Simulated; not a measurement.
**Li2MnN2: ions taken out**

This session takes Li2MnN2 and sets out to take Li out step by step and find the energy, voltage and change of the cell.

Computed with an electronic-structure code (DFT PBE+D3(BJ), scalar-relativistic, plane waves, PAW, unless a step's input says otherwise).

5 further runs of the same task are left out: 1 that didn't finish, 4 set aside as unsound or not needed.

## Step 1: Starting point

The structure is trigonal, space group P-3m1 (No. 164). The conventional cell has a = 2.990 Å, b = 2.990 Å, c = 5.194 Å, α = 90.00°, β = 90.00°, γ = 120.00°. Li (site symmetry 3m) has 4 N at 1.91 to 2.23 Å as nearest neighbours. Around Mn (site symmetry -3m) lie 6 N at 2.03 Å. N (site symmetry 3m) has 4 Li at 1.91 to 2.23 Å and 3 Mn at 2.03 Å as nearest neighbours.

Structure file:

```
Li Mn N
1.0
     2.98979    0.00000    0.00000
    -1.49490    2.58924    0.00000
     0.00000    0.00000    5.19431
Li Mn N
2 1 2
Direct
  0.66667 0.33333 0.36332
  0.33333 0.66667 0.63668
  0.00000 0.00000 0.00000
  0.66667 0.33333 0.79307
  0.33333 0.66667 0.20693
```

It goes back to an entry of the Materials Project, which need not be the stable form.

This cell was relaxed beforehand with the same method: volume 8.04 Å³/atom, gap on the mesh 0.35 eV, site moments up to 2.5 μB.

Its energy, with the smearing taken to zero, is -5079.8081 eV for the 5-atom cell on a 12×12×6 mesh; differences below count from it.

## Step 2: Case: all Li taken out

What is left holds 1 Mn, 2 N; the cell stays neutral.

The cell holds 1 Mn, 2 N: a = 2.990 Å, b = 2.990 Å, c = 5.194 Å, α = 90.00°, β = 90.00°, γ = 120.00°.

## Step 3: Quick check of gap, pressure and forces

Input file input.yaml:

```yaml
crystal:
  lattice:
    - [2.9897918823, 0.0, 0.0]
    - [-1.4948959411, 2.5892357221, 0.0]
    - [0.0, 0.0, 5.1943101764]
  atoms:
    - { symbol: Mn, position: [0.0, 0.0, 0.0], spin: 2.77 }
    - { symbol: "N", position: [0.6666666667, 0.3333333333, 0.7930723453] }
    - { symbol: "N", position: [0.3333333333, 0.6666666667, 0.2069276547] }
basis:
  ecutwfc: 420
kpoints:
  mp_grid: { grid: [6, 6, 4] }
hamiltonian:
  xc: pbe
  dispersion: d3bj
scf:
  occupations: { method: gaussian, width: 0.1 }
  lower_state_search: "off"
output:
  forces: true
  stress: true
  eigenvalues: true
  populations: true
magnetization:
  spin_polarized: true
```

Command:

```console
$ dft run input.yaml --threads 2 --pin off --max-ram 5120MiB --backend cpu --events-out ev --progress --plain --runs-dir out
```

What it wrote, cut to the lines that bear on the results:

```text
[...]
SCF converged after 18 iterations
Magnetization: 1.1069 μB (13.0535 up, 11.9465 down)
Absolute magnetization: 4.0169 μB (∫|ρ↑−ρ↓|, with the PAW one-centre terms)
Spin contamination: 1.0496 ħ² per cell (⟨S²⟩ above its minimum at these occupations)
Per-site moments (μB) at R_I (Å): [(2.304267433694582, 0.8387975599886751), (-0.6089212262138999, 0.8387975599886751), (-0.6089212262139001, 0.8387975599886753)]
Free energy (F): -4664.274040 eV
[...]
E sigma→0 (E₀):  -4664.269397 eV
Entropy (-TS):   -0.009286 eV (-3.095 meV/atom)
Fermi energy:    5.639135 eV
[...]
--- Forces (eV/Å), atoms counted from 1 ---
  atom   1  Mn     0.00000000     0.00000000     0.00000000
  atom   2  N     -0.00000000    -0.00000000     1.97519278
  atom   3  N      0.00000000     0.00000000    -1.97519278
[...]
--- Stress (GPa, compression-positive) ---
      -22.055700      -0.000000      -0.000000
        0.000000     -22.055700      -0.000000
       -0.000000      -0.000000     -19.259807
  P = ⅓ Tr σ = -21.1237 GPa (-211.237 kbar)
--- Band table (eV; the first three rows and the last of 48) ---
  k-point 0 ↑: bands = ["-75.6009", "-44.2600", "-44.2564", "-44.2564", "-8.8767", "-6.3532", "1.0388", "1.5290", "1.5290", "3.6463", "3.6463", "5.7208", "6.6906", "6.6906", "6.7676", "9.3055", "9.3055", "13.9253"]
[...]
--- Löwdin populations: 3 sites ---
  site symbol       q [e]    m [muB]
     0     Mn     13.8802     2.6256
     1      N      5.5091    -0.7656
     2      N      5.5091    -0.7656
  spilling = 0.004068 (of n_electrons = 25.000000)
```

Run time: 1.4 s. Hardware: 2 threads of Intel Xeon Platinum 8488C (Sapphire Rapids), shared host; peak memory 0.36 GiB.

The probe gives pressure -21.1 GPa, largest force 1.98 eV/Å, gap on this mesh none (metal). Stress or forces are large, so a loose relaxation on a coarse mesh comes first.

## Step 4: Rough relaxation on the coarse mesh

Input file input.yaml:

```yaml
crystal:
  lattice:
    - [2.9897918823, 0.0, 0.0]
    - [-1.4948959411, 2.5892357221, 0.0]
    - [0.0, 0.0, 5.1943101764]
  atoms:
    - { symbol: Mn, position: [0.0, 0.0, 0.0], spin: 2.53 }
    - { symbol: "N", position: [0.6666666667, 0.3333333333, 0.7930723453], spin: -0.67 }
    - { symbol: "N", position: [0.3333333333, 0.6666666667, 0.2069276547], spin: -0.67 }
basis:
  ecutwfc: 420
kpoints:
  mp_grid: { grid: [6, 6, 4] }
hamiltonian:
  xc: pbe
  dispersion: d3bj
scf:
  occupations: { method: gaussian, width: 0.1 }
output:
  forces: true
  stress: true
  eigenvalues: true
  populations: true
magnetization:
  spin_polarized: true
relax:
  adjacent_minimum: "off"
  f_tol: 0.0325
  max_steps: 70
  cell: { stress_tol: 0.24 }
```

Command:

```console
$ dft run input.yaml --threads 2 --pin off --max-ram 5120MiB --backend cpu --events-out ev --progress --plain --runs-dir out
```

What it wrote, cut to the lines that bear on the results:

```text
Warning: RAYON_NUM_THREADS=2 ignored (pool sized by the plan → 2); use --threads N
[...]
Pseudopotentials: kind: paw
Pseudopotential: Mn, paw, valence charge 15, recommended cutoff 420 eV (normal), Mn.paw
Pseudopotential: N, paw, valence charge 5, recommended cutoff 420 eV (normal), N.paw
Functional definition: PBE
[...]
Crystal: 3 atoms, lattice volume = 40.211 Å³
Basis set: ecut = 420 eV, 749 PW (Γ), exchange–correlation on 40×40×72 points (8 copies of the dense FFT grid, shifted against one another)
Bands: 19, of which v1, the nominal top of the filled ones, is band 13 counted from 1 (12 counted from 0)
Symmetry: 12 space group operations
Space group: P-3m1 (ITA 164), of the structure as read, at distance tolerance 3.4e-5 Å
Magnetic group: BNS 164.85 (UNI 1315), of the structure as read, at distance tolerance 3.4e-5 Å
k-points: 24 of 144
[...]
Starting moments: Σ|m| = 3.87 μB on 3 of 3 sites
[...]
SCF iter   1: F=—  HF=-4662.551272 eV  |F-HF|=—  |Δ(HF+E_count)|=         —  Δρ=6.15e-2 (↑6.15e-2 ↓3.63e-2)  dr2=4.87e0  dr2_m=2.21e-1  M=1.518 μB ∫|m|=3.495 μB  β_m=0.30  ethr=3.10e-3  ⟨swp⟩=5.8  Hψ=3945  notcnv=0
[...]
spin=Collinear: Kerker preconditioning applied to the charge; magnetization (m = ρ↑ − ρ↓) channel mixes plain (no charge-response kernel on spin).
[...]
relax step   1: F+E_penalty+E_count = -4664.27404016 eV  Δ(F+E_penalty+E_count) = +0.000e0 eV  max|allowed force component| = 1.975e0 eV/Å  Δτ_max = 0.0000 Å  P = -21.123 GPa  Ω = 40.211 Å³  (14 SCF iters, dr2 threshold 1.00e-7 eV, accepted)
[...]
relax step   2: F+E_penalty+E_count = -4664.71372798 eV  Δ(F+E_penalty+E_count) = -4.397e-1 eV  max|allowed force component| = 1.021e0 eV/Å  Δτ_max = 0.0048 Å  P = -13.877 GPa  Ω = 36.185 Å³  energy of the carried Pulay correction = +1.238e-2 eV  (9 SCF iters, dr2 threshold 3.00e-7 eV, accepted)
[...]
SCF iter   8: F=—  HF=-4664.911175 eV  |F-HF|=—  |Δ(HF+E_count)|=   9.87e-7  Δρ=1.25e-4 (↑1.25e-4 ↓1.04e-4)  dr2=4.58e-7  dr2_m=3.65e-6  M=1.194 μB ∫|m|=2.312 μB  β_m=0.92  ethr=7.75e-8  ⟨swp⟩=2.2  Hψ=1264  notcnv=0  defer=46
```

(Part 1 of 2 ends here.)
